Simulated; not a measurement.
**CH7GaSSi: trial inputs and their diagnosis**

Aim: try 3 inputs for CH7GaSSi as typed, read how each ends, and find what has to change.

The runs use an electronic-structure code, Gaussian basis; the settings change from run to run.

**1. The geometry**

The structure was relaxed beforehand with PBE0-D4 in a triple-zeta def2 set.

11 atoms, charge 0, spin multiplicity 1.

Atoms are counted from 1 here; the program's logs count them from 0.

Bond lengths: C1–Si2 1.869 Å, C1–H5 1.092 Å, C1–H6 1.093 Å, C1–H7 1.092 Å, Si2–S3 2.228 Å, Si2–Ga4 2.353 Å, Si2–H8 1.489 Å, S3–H9 1.344 Å, Ga4–H10 1.564 Å, Ga4–H11 1.570 Å. Angles: Si2–C1–H5 110.9°, Si2–C1–H6 109.7°, Si2–C1–H7 111.0°, H5–C1–H6 107.9°, H5–C1–H7 108.9°, H6–C1–H7 108.4°, C1–Si2–S3 110.5°, C1–Si2–Ga4 128.5°, C1–Si2–H8 110.7°, S3–Si2–Ga4 74.7°, S3–Si2–H8 101.6°, Ga4–Si2–H8 118.4°, Si2–S3–H9 94.4°, Si2–Ga4–H10 119.2°, Si2–Ga4–H11 117.2°, H10–Ga4–H11 122.9°.

Geometry (Å):

| atom | x (Å) | y (Å) | z (Å) |
| --- | --- | --- | --- |
| C1 | -0.8155 | 1.6342 | 0.1059 |
| Si2 | 0.3672 | 0.3402 | -0.5425 |
| S3 | 1.5808 | -0.5123 | 1.1207 |
| Ga4 | 0.0589 | -1.9890 | -0.6778 |
| H5 | -1.5290 | 1.1935 | 0.8048 |
| H6 | -1.3804 | 2.0655 | -0.7251 |
| H7 | -0.2760 | 2.4385 | 0.6106 |
| H8 | 1.4188 | 0.9666 | -1.3895 |
| H9 | 0.5301 | -0.6676 | 1.9446 |
| H10 | 1.0556 | -2.8426 | -1.5293 |
| H11 | -1.0105 | -2.6270 | 0.2777 |

**2. Input 1**

The input, in.yaml:

```yaml
crystal:
  periodic: [false, false, false]
  atoms:
    - {symbol: C, position_ang: [-0.815458, 1.634208, 0.105870]}
    - {symbol: Si, position_ang: [0.367246, 0.340171, -0.542475]}
    - {symbol: S, position_ang: [1.580802, -0.512278, 1.120673]}
    - {symbol: Ga, position_ang: [0.058885, -1.989023, -0.677837]}
    - {symbol: H, position_ang: [-1.529034, 1.193536, 0.804788]}
    - {symbol: h, position_ang: [-1.380395, 2.065458, -0.725053]}
    - {symbol: H, position_ang: [-0.276038, 2.438501, 0.610638]}
    - {symbol: H, position_ang: [1.418805, 0.966605, -1.389492]}
    - {symbol: H, position_ang: [0.530091, -0.667617, 1.944566]}
    - {symbol: H, position_ang: [1.055590, -2.842610, -1.529322]}
    - {symbol: H, position_ang: [-1.010503, -2.626961, 0.277664]}
basis:
  gaussian: {orbitals: aug-cc-pVDZ}
total_charge: -1
magnetization: {spin_polarized: true, initial_magnetization: 1}
hamiltonian: {xc: {name: BHLYP}, dispersion: d4, pseudopotentials: {relativity: none}}
```

The run is started by

```console
$ dft run in.yaml --threads 4 --pin off --events-out ev --progress --plain --max-ram 10444MiB
```

Log:

```text
Error: YAML parse error: error: line 9 column 16: `h` is not an element symbol (H … Og, case-exact)
  --> <input>:9:16
   |
 7 |     - {symbol: Ga, position_ang: [0.058885, -1.989023, -0.677837]}
 8 |     - {symbol: H, position_ang: [-1.529034, 1.193536, 0.804788]}
 9 |     - {symbol: h, position_ang: [-1.380395, 2.065458, -0.725053]}
   |                ^ `h` is not an element symbol (H … Og, case-exact)
10 |     - {symbol: H, position_ang: [-0.276038, 2.438501, 0.610638]}
11 |     - {symbol: H, position_ang: [1.418805, 0.966605, -1.389492]}
   |
```

Run time: 0.05 s. Hardware: 4 threads of Arm Neoverse V2, shared host.

**Diagnosis.** The program refused the input. An element symbol is wrong. It also asks for charge -1 and multiplicity 2, another species or state than the molecule above. Fix: correct the symbol, and set charge and spin to those of the species named.

**3. Input 2**

The input, in.yaml:

```yaml
crystal:
  periodic: [false, false, false]
  atoms:
    - {symbol: C, position_ang: [-0.849767, 1.465386, -0.028521]}
    - {symbol: Si, position_ang: [0.289505, 0.380065, -0.345937]}
    - {symbol: S, position_ang: [1.750597, -0.366620, 1.143043]}
    - {symbol: Ga, position_ang: [0.136702, -1.994420, -0.792321]}
    - {symbol: H, position_ang: [-1.570261, 1.218207, 0.873925]}
    - {symbol: H, position_ang: [-1.137185, 1.901835, -0.683308]}
    - {symbol: H, position_ang: [-0.314794, 2.317946, 0.426098]}
    - {symbol: H, position_ang: [1.370760, 0.794511, -1.551015]}
    - {symbol: H, position_ang: [0.415278, -0.712398, 1.738234]}
    - {symbol: H, position_ang: [1.031394, -2.732041, -1.497455]}
    - {symbol: H, position_ang: [-1.135665, -2.685729, 0.329540]}
basis:
  gaussian: {orbitals: cc-pVTZ-DK}
hamiltonian: {xc: {name: B3LYP}}
relax: {f_tol: 0.001, max_steps: 1}
output: {forces: true}
```

Same command.

Log:

```text
Functional definition: B3LYP
  name "B3LYP"
  cite "Stephens, Devlin, Chabalowski & Frisch, J. Phys. Chem. 98, 11623 (1994) doi:10.1021/j100096a001"
  cite "Becke, Phys. Rev. A 38, 3098 (1988) doi:10.1103/PhysRevA.38.3098"
  cite "Lee, Yang & Parr, Phys. Rev. B 37, 785 (1988) doi:10.1103/PhysRevB.37.785"
  cite "Vosko, Wilk & Nusair, Can. J. Phys. 58, 1200 (1980) doi:10.1139/p80-159"
  parameter a0 = 0.2
  parameter ax = 0.72
  parameter ac = 0.81
  exchange = (1 - a0 - ax)*slater_x + ax*b88_x + a0*exact_x
  correlation = (1 - ac)*vwn_rpa_c + ac*lyp_c
1565 factors; their error is unknown
mean field evaluation 1: about -72797.2084 eV, gradient 6.6e1 eV
mean field evaluation 2: about -72791.8603 eV, gradient 7.4e1 eV
mean field evaluation 4: about -72806.0561 eV, gradient 5.6e0 eV
mean field evaluation 8: about -72806.3454 eV, gradient 2.8e-1 eV
mean field evaluation 16: about -72806.3455 eV, gradient 1.5e-5 eV
mean field -72806.34551852 eV, -2675.5838478923 hartree, gradient 1.5e-5 eV, S^2 0.000000; 0 other end points of the search recorded, 0 dependent functions left out
the calculation of the forces begins
reference -72806.34582432 eV, -2675.5838591299 hartree; 37, 37 occupied and 202, 202 virtual orbitals, 1565 factors
relax step   1: F+E_penalty+E_count = -72806.34551852 eV  Δ(F+E_penalty+E_count) = +0.000e0 eV  max|allowed force component| = 1.839e1 eV/Å  Δτ_max = 0.0000 Å  (28 SCF iters, accepted)
Error: geometry relaxation did not converge after 1 steps: max|allowed force component| = 1.84e1 eV/Å (threshold 1.0e-3). Raise `relax.max_steps` over both its present limit and 1, loosen `relax.f_tol`, or start from a geometry closer to equilibrium. Where this run's directory can be resumed (`checkpoint.write`), a resume goes on for up to `relax.max_steps` more
```

Wall time 4.5 s (4 threads of Arm Neoverse V2, shared host); peak memory 0.8 GiB.

**Diagnosis.** It stopped unconverged. The relaxation is allowed too few steps for its threshold. The start was also shaken off the relaxed geometry, so there is far to go. To mend it, raise relax.max_steps.

**4. Input 3**

The input, in.yaml:

```yaml
crystal:
  periodic: [false, false, false]
  atoms:
    - {symbol: C, position_ang: [-0.815458, 1.634208, 0.105870]}
    - {symbol: Si, position_ang: [0.367246, 0.340171, -0.542475]}
    - {symbol: S, position_ang: [1.580802, -0.512278, 1.120673]}
    - {symbol: Ga, position_ang: [0.058885, -1.989023, -0.677837]}
    - {symbol: H, position_ang: [-1.529034, 1.193536, 0.804788]}
    - {symbol: H, position_ang: [-1.380395, 2.065458, -0.725053]}
    - {symbol: H, position_ang: [-0.276038, 2.438501, 0.610638]}
    - {symbol: H, position_ang: [1.418805, 0.966605, -1.389492]}
    - {symbol: H, position_ang: [0.530091, -0.667617, 1.944566]}
    - {symbol: H, position_ang: [1.055590, -2.842610, -1.529322]}
    - {symbol: H, position_ang: [-1.010503, -2.626961, 0.277664]}
basis:
  gaussian: {orbitals: cc-pVTZ-DK}
hamiltonian: {xc: {name: r2SCANh}}
outputs: {forces: true}
```

Same command.

Log:

```text
Error: YAML parse error: error: line 18 column 1: unknown field `outputs`, expected one of crystal, accuracy, basis, kpoints, hamiltonian, magnetization, projection, total_charge, correlation, batch, efield, external_charges, scf, relax, neb, saddle, md, ramp, phonons, dielectric, real_time, elastic, magnetic_configurations, gw, evaluate, workflow, output, checkpoint, execution
  --> <input>:18:1
   |
16 |   gaussian: {orbitals: cc-pVTZ-DK}
17 | hamiltonian: {xc: {name: r2SCANh}}
18 | outputs: {forces: true}
   | ^ unknown field `outputs`, expected one of crystal, accuracy, basis, kpoints, hamiltonian, magnetization, projection, total_charge, correlation, batch, efield, external_charges, scf, relax, neb, saddle, md, ramp, phonons, dielectric, real_time, elastic, magnetic_configurations, gw, evaluate, workflow, output, checkpoint, execution
```

Run time: 0.05 s. Hardware: 4 threads of Arm Neoverse V2, shared host.

Diagnosis: The program refused the input. The input holds a key that doesn't belong there. To mend it, remove the key, or spell it as the input reference has it.

**5. Summary**

| input | level | ended | cause | time |
| --- | --- | --- | --- | --- |
| 1 | BHLYP/aug-cc-pVDZ | refused | an element symbol is wrong | 0.05 s |
| 2 | B3LYP/cc-pVTZ-DK | not converged | the relaxation is allowed too few steps for its threshold | 4.5 s |
| 3 | r2SCANh/cc-pVTZ-DK | refused | the input holds a key that doesn't belong there | 0.05 s |

In words: 2 refused, 1 not converged. A refusal costs next to no computing time.
